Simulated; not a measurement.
# WO+ (sextet): PBE, BLYP, r2SCAN, B97M-V, PBE0, B3LYP, wB97M-V, B2PLYP over vertical gaps between states, def2-QZVPP

Aim: run WO+ (sextet) with these functionals over vertical gaps between states, and hold them against the top wave-function level at the same points.

Method: def2-QZVPP, all electrons in the functionals, frozen cores in the correlation of double hybrids and RPA; program: unnamed code, Gaussian basis.

The runs, in order: PBE, BLYP, r2SCAN, B97M-V, PBE0, B3LYP, wB97M-V, B2PLYP, at charge 1, sextet; charge 1, quartet; charge 1, octet.

## Step 1: The system

The geometry is a PBE0/def2-TZVP stationary point (not a proven minimum). No spin-orbit coupling is included. Elements past krypton take def2 core potentials.

2 atoms, charge 1, spin multiplicity 6.

Atoms are counted from 1 here; the program's logs count them from 0.

Bond lengths: W1–O2 1.881 Å.

No dispersion term is added; B97M-V, wB97M-V hold VV10 nonlocal correlation. B3LYP takes the VWN-RPA correlation.

The geometry shown and the zero of energy belong to the point charge 1, sextet. The yardstick, UCCSD(T), and other wave-function levels (R restricted, U unrestricted, valence and pair active spaces) come from earlier runs.

## Step 2: PBE, charge 1, sextet

in.yaml reads:

```yaml
crystal:
  periodic: [false, false, false]
  atoms:
    - {symbol: W, position_ang: [0.000000, 0.000000, 0.000000]}
    - {symbol: O, position_ang: [0.000000, 0.000000, 1.880600]}
basis:
  gaussian: {orbitals: "def2-QZVPP.json"}
total_charge: 1
magnetization: {spin_polarized: true, initial_magnetization: 5}
hamiltonian: {xc: {name: PBE}}
output: {orbitals: {seedname: orbitals}}
```

Started as:

```console
> dft run in.yaml --threads 2 --pin off --events-out ev --progress --plain --max-ram 24576MiB --backend cuda --devices 0, --max-vram 18GiB
```

Standard output:

```text
Functional definition: PBE
  name "PBE"
  cite "Perdew, Burke & Ernzerhof, Phys. Rev. Lett. 77, 3865 (1996) doi:10.1103/PhysRevLett.77.3865"
  parent pbe
  parameter kappa = 0.804
  parameter beta = 0.06672455060314922
  exchange = pbe_x(kappa = kappa, mu = beta*pi^2/3)
  correlation = pbe_c(beta = beta)
597 factors; their error is unknown
mean field evaluation 1: about -3844.3225 eV, gradient 6.2e1 eV
mean field evaluation 2: about -3661.0036 eV, gradient 1.5e2 eV
mean field evaluation 4: about -3856.4781 eV, gradient 2.6e1 eV
mean field evaluation 8: about -3859.3739 eV, gradient 7.0e-2 eV
mean field evaluation 16: about -3859.3702 eV, gradient 2.0e-4 eV
mean field evaluation 32: about -3857.7408 eV, gradient 1.0e1 eV
mean field evaluation 64: about -3858.9041 eV, gradient 3.5e-3 eV
mean field evaluation 96: about -3858.6157 eV, gradient 9.1e0 eV
mean field evaluation 128: about -3858.2351 eV, gradient 1.4e-2 eV
mean field -3859.37017682 eV, -141.8292380229 hartree, gradient 1.7e-5 eV, S^2 8.760868; 13 other end points of the search recorded, 0 dependent functions left out
reference -3859.37021306 eV, -141.8292393550 hartree; 13, 8 occupied and 125, 130 virtual orbitals, 597 factors
Total energy: -3859.37021306 eV, -141.8292393550 hartree
```

It took 29 s on 1 × H100 (card shared with other runs) with 2 threads of AMD EPYC 7R13, shared host; peak host memory 0.79 GiB.

From the report: ⟨S²⟩ of the determinant 8.761 (pure sextet: 8.75).

## Step 3: PBE, charge 1, quartet

Changes to in.yaml since step 2:

```diff
@@ -8,3 +8,3 @@
 total_charge: 1
-magnetization: {spin_polarized: true, initial_magnetization: 5}
+magnetization: {spin_polarized: true, initial_magnetization: 3}
 hamiltonian: {xc: {name: PBE}}
```

Launched as before.

Standard output:

```text
Functional definition: PBE
  name "PBE"
  cite "Perdew, Burke & Ernzerhof, Phys. Rev. Lett. 77, 3865 (1996) doi:10.1103/PhysRevLett.77.3865"
  parent pbe
  parameter kappa = 0.804
  parameter beta = 0.06672455060314922
  exchange = pbe_x(kappa = kappa, mu = beta*pi^2/3)
  correlation = pbe_c(beta = beta)
597 factors; their error is unknown
mean field evaluation 1: about -3821.5454 eV, gradient 9.9e1 eV
mean field evaluation 2: about -3429.6259 eV, gradient 1.7e2 eV
mean field evaluation 4: about -3837.4693 eV, gradient 7.5e1 eV
mean field evaluation 8: about -3861.0077 eV, gradient 1.9e1 eV
mean field evaluation 16: about -3862.3175 eV, gradient 1.6e-3 eV
mean field evaluation 32: about -3858.7711 eV, gradient 2.2e-5 eV
mean field evaluation 64: about -3860.7481 eV, gradient 9.5e-4 eV
mean field evaluation 96: about -3862.1845 eV, gradient 2.1e0 eV
mean field -3862.31746686 eV, -141.9375489343 hartree, gradient 1.5e-5 eV, S^2 3.888234; 10 other end points of the search recorded, 0 dependent functions left out
reference -3862.31750176 eV, -141.9375502167 hartree; 12, 9 occupied and 126, 129 virtual orbitals, 597 factors
Total energy: -3862.31750176 eV, -141.9375502167 hartree
```

It took 14 s on 1 × H100 (card shared with other runs) with 2 threads of AMD EPYC 7R13, shared host; peak host memory 0.8 GiB.

From the report: ⟨S²⟩ of the determinant 3.888 (pure quartet: 3.75).

From charge 1, sextet: -2.947 eV.

## Step 4: PBE, charge 1, octet

Changes to in.yaml since step 3:

```diff
@@ -8,3 +8,3 @@
 total_charge: 1
-magnetization: {spin_polarized: true, initial_magnetization: 3}
+magnetization: {spin_polarized: true, initial_magnetization: 7}
 hamiltonian: {xc: {name: PBE}}
```

The command is unchanged.

Standard output:

```text
Functional definition: PBE
  name "PBE"
  cite "Perdew, Burke & Ernzerhof, Phys. Rev. Lett. 77, 3865 (1996) doi:10.1103/PhysRevLett.77.3865"
  parent pbe
  parameter kappa = 0.804
  parameter beta = 0.06672455060314922
  exchange = pbe_x(kappa = kappa, mu = beta*pi^2/3)
  correlation = pbe_c(beta = beta)
597 factors; their error is unknown
mean field evaluation 1: about -3849.5094 eV, gradient 3.7e1 eV
mean field evaluation 2: about -3846.8166 eV, gradient 4.5e1 eV
mean field evaluation 4: about -3854.9749 eV, gradient 3.1e0 eV
mean field evaluation 8: about -3855.0118 eV, gradient 1.1e-1 eV
mean field evaluation 16: about -3853.7883 eV, gradient 1.1e1 eV
mean field evaluation 32: about -3854.7856 eV, gradient 1.5e0 eV
mean field -3855.01178407 eV, -141.6690700437 hartree, gradient 2.3e-5 eV, S^2 15.753443; 4 other end points of the search recorded, 0 dependent functions left out
reference -3855.01182483 eV, -141.6690715417 hartree; 14, 7 occupied and 124, 131 virtual orbitals, 597 factors
Total energy: -3855.01182483 eV, -141.6690715417 hartree
```

It took 5.5 s on 1 × H100 (card shared with other runs) with 2 threads of AMD EPYC 7R13, shared host; peak host memory 0.79 GiB.

From the report: ⟨S²⟩ of the determinant 15.753 (pure octet: 15.75).

From charge 1, sextet: +4.358 eV.

## Step 5: BLYP, charge 1, sextet

Changes to in.yaml since step 4:

```diff
@@ -8,4 +8,3 @@
 total_charge: 1
-magnetization: {spin_polarized: true, initial_magnetization: 7}
-hamiltonian: {xc: {name: PBE}}
-output: {orbitals: {seedname: orbitals}}
+magnetization: {spin_polarized: true, initial_magnetization: 5}
+hamiltonian: {xc: {name: BLYP}}
```

Launched as before.

Standard output, cut to the lines that bear on the results:

```text
Functional definition: BLYP
  name "BLYP"
  cite "Becke, Phys. Rev. A 38, 3098 (1988) doi:10.1103/PhysRevA.38.3098"
  cite "Lee, Yang & Parr, Phys. Rev. B 37, 785 (1988) doi:10.1103/PhysRevB.37.785"
[...]
597 factors; their error is unknown
[...]
mean field -3859.96481762 eV, -141.8510906696 hartree, gradient 1.6e-5 eV, S^2 8.755000; 13 other end points of the search recorded, 0 dependent functions left out
reference -3859.96505866 eV, -141.8510995276 hartree; 13, 8 occupied and 125, 130 virtual orbitals, 597 factors
Total energy: -3859.96505866 eV, -141.8510995276 hartree
```

Run time: 32 s. Hardware: 1 × H100 (card shared with other runs) with 2 threads of AMD EPYC 7R13, shared host; peak host memory 0.79 GiB.

From the report: ⟨S²⟩ of the determinant 8.755 (pure sextet: 8.75).

## Step 6: BLYP, charge 1, quartet

Changes to in.yaml since step 5:

```diff
@@ -8,3 +8,3 @@
 total_charge: 1
-magnetization: {spin_polarized: true, initial_magnetization: 5}
+magnetization: {spin_polarized: true, initial_magnetization: 3}
 hamiltonian: {xc: {name: BLYP}}
```

Same command.

Standard output, cut to the lines that bear on the results:

```text
Functional definition: BLYP
  name "BLYP"
  cite "Becke, Phys. Rev. A 38, 3098 (1988) doi:10.1103/PhysRevA.38.3098"
  cite "Lee, Yang & Parr, Phys. Rev. B 37, 785 (1988) doi:10.1103/PhysRevB.37.785"
[...]
597 factors; their error is unknown
[...]
mean field -3863.01487447 eV, -141.9631781913 hartree, gradient 2.3e-5 eV, S^2 3.837027; 11 other end points of the search recorded, 0 dependent functions left out
reference -3863.01511424 eV, -141.9631870027 hartree; 12, 9 occupied and 126, 129 virtual orbitals, 597 factors
Total energy: -3863.01511424 eV, -141.9631870027 hartree
```

Wall time 15 s (1 × H100 (card shared with other runs) with 2 threads of AMD EPYC 7R13, shared host); peak host memory 0.8 GiB.

From the report: ⟨S²⟩ of the determinant 3.837 (pure quartet: 3.75).

From charge 1, sextet: -3.050 eV.

## Step 7: BLYP, charge 1, octet

Changes to in.yaml since step 6:

```diff
@@ -8,3 +8,3 @@
 total_charge: 1
-magnetization: {spin_polarized: true, initial_magnetization: 3}
+magnetization: {spin_polarized: true, initial_magnetization: 7}
 hamiltonian: {xc: {name: BLYP}}
```

Launched as before.

Standard output:

```text
Functional definition: BLYP
  name "BLYP"
  cite "Becke, Phys. Rev. A 38, 3098 (1988) doi:10.1103/PhysRevA.38.3098"
  cite "Lee, Yang & Parr, Phys. Rev. B 37, 785 (1988) doi:10.1103/PhysRevB.37.785"
  parameter beta = 0.0042
  parameter a = 0.04918
  parameter b = 0.132
  parameter c = 0.2533
  parameter d = 0.349
  exchange = b88_x(beta = beta)
  correlation = lyp_c(a = a, b = b, c = c, d = d)
597 factors; their error is unknown
mean field evaluation 1: about -3849.4461 eV, gradient 3.9e1 eV
mean field evaluation 2: about -3845.5635 eV, gradient 4.9e1 eV
mean field evaluation 4: about -3855.3087 eV, gradient 3.4e0 eV
mean field evaluation 8: about -3855.3536 eV, gradient 1.1e-1 eV
mean field evaluation 16: about -3854.2060 eV, gradient 1.1e1 eV
mean field evaluation 32: about -3855.1425 eV, gradient 1.5e0 eV
mean field -3855.35360447 eV, -141.6816317118 hartree, gradient 2.2e-5 eV, S^2 15.752816; 4 other end points of the search recorded, 0 dependent functions left out
reference -3855.35385380 eV, -141.6816408746 hartree; 14, 7 occupied and 124, 131 virtual orbitals, 597 factors
Total energy: -3855.35385380 eV, -141.6816408746 hartree
```

Wall time 4.8 s (1 × H100 (card shared with other runs) with 2 threads of AMD EPYC 7R13, shared host); peak host memory 0.8 GiB.

From the report: ⟨S²⟩ of the determinant 15.753 (pure octet: 15.75).

From charge 1, sextet: +4.611 eV.

## Step 8: r2SCAN, charge 1, sextet

Changes to in.yaml since step 7:

```diff
@@ -8,3 +8,3 @@
 total_charge: 1
-magnetization: {spin_polarized: true, initial_magnetization: 7}
-hamiltonian: {xc: {name: BLYP}}
+magnetization: {spin_polarized: true, initial_magnetization: 5}
+hamiltonian: {xc: {name: r2SCAN}}
```

The command is unchanged.

Standard output, cut to the lines that bear on the results:

```text
Functional definition: r2SCAN
  name "r2SCAN"
  cite "Furness, Kaplan, Ning, Perdew & Sun, J. Phys. Chem. Lett. 11, 8208 (2020) doi:10.1021/acs.jpclett.0c02405"
  cite "Furness, Kaplan, Ning, Perdew & Sun, J. Phys. Chem. Lett. 11, 9248 (2020) doi:10.1021/acs.jpclett.0c03077"
  parent r2scan
[...]
597 factors; their error is unknown
[...]
mean field -3860.81177292 eV, -141.8822157025 hartree, gradient 1.9e-5 eV, S^2 8.767039; 12 other end points of the search recorded, 0 dependent functions left out
reference -3860.81178401 eV, -141.8822161103 hartree; 13, 8 occupied and 125, 130 virtual orbitals, 597 factors
Total energy: -3860.81178401 eV, -141.8822161103 hartree
```

It took 18 s on 1 × H100 (card shared with other runs) with 2 threads of AMD EPYC 7R13, shared host; peak host memory 0.83 GiB.

From the report: ⟨S²⟩ of the determinant 8.767 (pure sextet: 8.75).

## Step 9: r2SCAN, charge 1, quartet

Changes to in.yaml since step 8:

```diff
@@ -8,3 +8,3 @@
 total_charge: 1
-magnetization: {spin_polarized: true, initial_magnetization: 5}
+magnetization: {spin_polarized: true, initial_magnetization: 3}
 hamiltonian: {xc: {name: r2SCAN}}
```

Same command.

Standard output:

```text
Functional definition: r2SCAN
  name "r2SCAN"
  cite "Furness, Kaplan, Ning, Perdew & Sun, J. Phys. Chem. Lett. 11, 8208 (2020) doi:10.1021/acs.jpclett.0c02405"
  cite "Furness, Kaplan, Ning, Perdew & Sun, J. Phys. Chem. Lett. 11, 9248 (2020) doi:10.1021/acs.jpclett.0c03077"
  parent r2scan
  parameter k0 = 0.174
  parameter k1 = 0.065
  parameter a1 = 4.9479
  exchange = r2scan_x(k0 = k0, k1 = k1, a1 = a1)
  correlation = r2scan_c
597 factors; their error is unknown
mean field evaluation 1: about -3826.4018 eV, gradient 9.3e1 eV
mean field evaluation 2: about -3440.8993 eV, gradient 1.8e2 eV
mean field evaluation 4: about -3862.0249 eV, gradient 1.8e1 eV
mean field evaluation 8: about -3863.2427 eV, gradient 1.8e0 eV
mean field evaluation 16: about -3863.2555 eV, gradient 5.0e-4 eV
mean field evaluation 32: about -3859.6932 eV, gradient 9.9e-2 eV
mean field -3863.25550695 eV, -141.9720212718 hartree, gradient 3.2e-5 eV, S^2 4.043993; 3 other end points of the search recorded, 0 dependent functions left out
reference -3863.25551791 eV, -141.9720216747 hartree; 12, 9 occupied and 126, 129 virtual orbitals, 597 factors
Total energy: -3863.25551791 eV, -141.9720216747 hartree
```

It took 6.5 s on 1 × H100 (card shared with other runs) with 2 threads of AMD EPYC 7R13, shared host; peak host memory 0.82 GiB.

From the report: ⟨S²⟩ of the determinant 4.044 (pure quartet: 3.75).

From charge 1, sextet: -2.444 eV.

## Step 10: r2SCAN, charge 1, octet

Changes to in.yaml since step 9:

```diff
@@ -8,3 +8,3 @@
 total_charge: 1
-magnetization: {spin_polarized: true, initial_magnetization: 3}
+magnetization: {spin_polarized: true, initial_magnetization: 7}
 hamiltonian: {xc: {name: r2SCAN}}
```

Launched as before.

Standard output:

```text
Functional definition: r2SCAN
  name "r2SCAN"
  cite "Furness, Kaplan, Ning, Perdew & Sun, J. Phys. Chem. Lett. 11, 8208 (2020) doi:10.1021/acs.jpclett.0c02405"
  cite "Furness, Kaplan, Ning, Perdew & Sun, J. Phys. Chem. Lett. 11, 9248 (2020) doi:10.1021/acs.jpclett.0c03077"
  parent r2scan
  parameter k0 = 0.174
  parameter k1 = 0.065
  parameter a1 = 4.9479
  exchange = r2scan_x(k0 = k0, k1 = k1, a1 = a1)
  correlation = r2scan_c
597 factors; their error is unknown
mean field evaluation 1: about -3852.3869 eV, gradient 3.4e1 eV
mean field evaluation 2: about -3853.0937 eV, gradient 3.2e1 eV
mean field evaluation 4: about -3856.7828 eV, gradient 2.0e0 eV
mean field evaluation 8: about -3856.8019 eV, gradient 1.6e-2 eV
mean field evaluation 16: about -3856.1683 eV, gradient 1.1e1 eV
mean field -3856.79803410 eV, -141.7347135214 hartree, gradient 4.0e-5 eV, S^2 15.756938; 1 other end points of the search recorded, 0 dependent functions left out
reference -3856.79804614 eV, -141.7347139640 hartree; 14, 7 occupied and 124, 131 virtual orbitals, 597 factors
Total energy: -3856.79804614 eV, -141.7347139640 hartree
```

It took 3.4 s on 1 × H100 (card shared with other runs) with 2 threads of AMD EPYC 7R13, shared host; peak host memory 0.81 GiB.

From the report: ⟨S²⟩ of the determinant 15.757 (pure octet: 15.75).

From charge 1, sextet: +4.014 eV.

## Step 11: B97M-V, charge 1, sextet

Changes to in.yaml since step 10:

```diff
@@ -8,3 +8,3 @@
 total_charge: 1
-magnetization: {spin_polarized: true, initial_magnetization: 7}
-hamiltonian: {xc: {name: r2SCAN}}
+magnetization: {spin_polarized: true, initial_magnetization: 5}
+hamiltonian: {xc: {name: B97M-V}}
```

Launched as before.

Standard output, cut to the lines that bear on the results:

```text
Functional definition: B97M-V
  name "B97M-V"
  cite "Mardirossian & Head-Gordon, J. Chem. Phys. 142, 074111 (2015) doi:10.1063/1.4907719"
  cite "Becke, J. Chem. Phys. 107, 8554 (1997) doi:10.1063/1.475007"
  cite "Vydrov & Van Voorhis, J. Chem. Phys. 133, 244103 (2010) doi:10.1063/1.3521275"
  # Of w^i u^j: cxij and so on, Table III.
[...]
  gx(w, u) = cx00 + cx01*u + cx02*u^2 + (cx10 + cx11*u)*w
  gss(w, u) = css00 + css02*u^2 + css10*w + (css32*w^3 + css42*w^4)*u^2
  gos(w, u) = cos00 + cos01*u + cos03*u^3 + cos10*w + cos32*w^3*u^2
[...]
      + integral(e_c_pw_mod_opposite_spin*gos(b97_w_opposite, b97_u_opposite)) + vv10(b, c)
597 factors; their error is unknown
[...]
mean field -3859.87222076 eV, -141.8476877975 hartree, gradient 3.9e-5 eV, S^2 8.765383; 15 other end points of the search recorded, 0 dependent functions left out
reference -3859.87227440 eV, -141.8476897687 hartree; 13, 8 occupied and 125, 130 virtual orbitals, 597 factors
Total energy: -3859.87227440 eV, -141.8476897687 hartree
```

Run time: 12 s. Hardware: 1 × H100 (card shared with other runs) with 2 threads of AMD EPYC 7R13, shared host; peak host memory 0.91 GiB.

From the report: ⟨S²⟩ of the determinant 8.765 (pure sextet: 8.75).

## Step 12: B97M-V, charge 1, quartet

Changes to in.yaml since step 11:

```diff
@@ -8,3 +8,3 @@
 total_charge: 1
-magnetization: {spin_polarized: true, initial_magnetization: 5}
+magnetization: {spin_polarized: true, initial_magnetization: 3}
 hamiltonian: {xc: {name: B97M-V}}
```

The command is unchanged.

Standard output, cut to the lines that bear on the results:

```text
Functional definition: B97M-V
  name "B97M-V"
  cite "Mardirossian & Head-Gordon, J. Chem. Phys. 142, 074111 (2015) doi:10.1063/1.4907719"
  cite "Becke, J. Chem. Phys. 107, 8554 (1997) doi:10.1063/1.475007"
  cite "Vydrov & Van Voorhis, J. Chem. Phys. 133, 244103 (2010) doi:10.1063/1.3521275"
  # Of w^i u^j: cxij and so on, Table III.
[...]
  gx(w, u) = cx00 + cx01*u + cx02*u^2 + (cx10 + cx11*u)*w
  gss(w, u) = css00 + css02*u^2 + css10*w + (css32*w^3 + css42*w^4)*u^2
  gos(w, u) = cos00 + cos01*u + cos03*u^3 + cos10*w + cos32*w^3*u^2
[...]
      + integral(e_c_pw_mod_opposite_spin*gos(b97_w_opposite, b97_u_opposite)) + vv10(b, c)
597 factors; their error is unknown
[...]
mean field -3862.31486183 eV, -141.9374532012 hartree, gradient 6.8e-5 eV, S^2 4.030826; 7 other end points of the search recorded, 0 dependent functions left out
reference -3862.31491279 eV, -141.9374550741 hartree; 12, 9 occupied and 126, 129 virtual orbitals, 597 factors
Total energy: -3862.31491279 eV, -141.9374550741 hartree
```

Run time: 15 s. Hardware: 1 × H100 (card shared with other runs) with 2 threads of AMD EPYC 7R13, shared host; peak host memory 0.88 GiB.

From the report: ⟨S²⟩ of the determinant 4.031 (pure quartet: 3.75).

From charge 1, sextet: -2.443 eV.

## Step 13: B97M-V, charge 1, octet

Changes to in.yaml since step 12:

```diff
@@ -8,3 +8,3 @@
 total_charge: 1
-magnetization: {spin_polarized: true, initial_magnetization: 3}
+magnetization: {spin_polarized: true, initial_magnetization: 7}
 hamiltonian: {xc: {name: B97M-V}}
```

Launched as before.

Standard output, cut to the lines that bear on the results:

```text
Functional definition: B97M-V
  name "B97M-V"
  cite "Mardirossian & Head-Gordon, J. Chem. Phys. 142, 074111 (2015) doi:10.1063/1.4907719"
  cite "Becke, J. Chem. Phys. 107, 8554 (1997) doi:10.1063/1.475007"
  cite "Vydrov & Van Voorhis, J. Chem. Phys. 133, 244103 (2010) doi:10.1063/1.3521275"
  # Of w^i u^j: cxij and so on, Table III.
[...]
  gx(w, u) = cx00 + cx01*u + cx02*u^2 + (cx10 + cx11*u)*w
  gss(w, u) = css00 + css02*u^2 + css10*w + (css32*w^3 + css42*w^4)*u^2
  gos(w, u) = cos00 + cos01*u + cos03*u^3 + cos10*w + cos32*w^3*u^2
[...]
      + integral(e_c_pw_mod_opposite_spin*gos(b97_w_opposite, b97_u_opposite)) + vv10(b, c)
597 factors; their error is unknown
[...]
mean field -3855.88392668 eV, -141.7011206936 hartree, gradient 3.4e-5 eV, S^2 15.756193; 1 other end points of the search recorded, 0 dependent functions left out
reference -3855.88398992 eV, -141.7011230174 hartree; 14, 7 occupied and 124, 131 virtual orbitals, 597 factors
Total energy: -3855.88398992 eV, -141.7011230174 hartree
```

It took 3.8 s on 1 × H100 (card shared with other runs) with 2 threads of AMD EPYC 7R13, shared host; peak host memory 0.87 GiB.

From the report: ⟨S²⟩ of the determinant 15.756 (pure octet: 15.75).

From charge 1, sextet: +3.988 eV.

## Step 14: PBE0, charge 1, sextet

Changes to in.yaml since step 13:

```diff
@@ -8,3 +8,4 @@
 total_charge: 1
-magnetization: {spin_polarized: true, initial_magnetization: 7}
-hamiltonian: {xc: {name: B97M-V}}
+magnetization: {spin_polarized: true, initial_magnetization: 5}
+hamiltonian: {xc: {name: PBE0}}
+output: {orbitals: {seedname: orbitals}}
```

Launched as before.

Standard output, cut to the lines that bear on the results:

```text
Functional definition: PBE0
  name "PBE0"
  cite "Adamo & Barone, J. Chem. Phys. 110, 6158 (1999) doi:10.1063/1.478522"
  cite "Perdew, Burke & Ernzerhof, Phys. Rev. Lett. 77, 3865 (1996) doi:10.1103/PhysRevLett.77.3865"
  parent pbe
[...]
652 factors; their error is unknown
[...]
mean field -3858.18270909 eV, -141.7855993887 hartree, gradient 1.1e-5 eV, S^2 8.761532; 5 other end points of the search recorded, 0 dependent functions left out
reference -3858.18273529 eV, -141.7856003517 hartree; 13, 8 occupied and 125, 130 virtual orbitals, 652 factors
Total energy: -3858.18273529 eV, -141.7856003517 hartree
```

Wall time 5 s (1 × H100 (card shared with other runs) with 2 threads of AMD EPYC 7R13, shared host); peak host memory 0.82 GiB.

From the report: ⟨S²⟩ of the determinant 8.762 (pure sextet: 8.75).

[end of part 1 of 2]
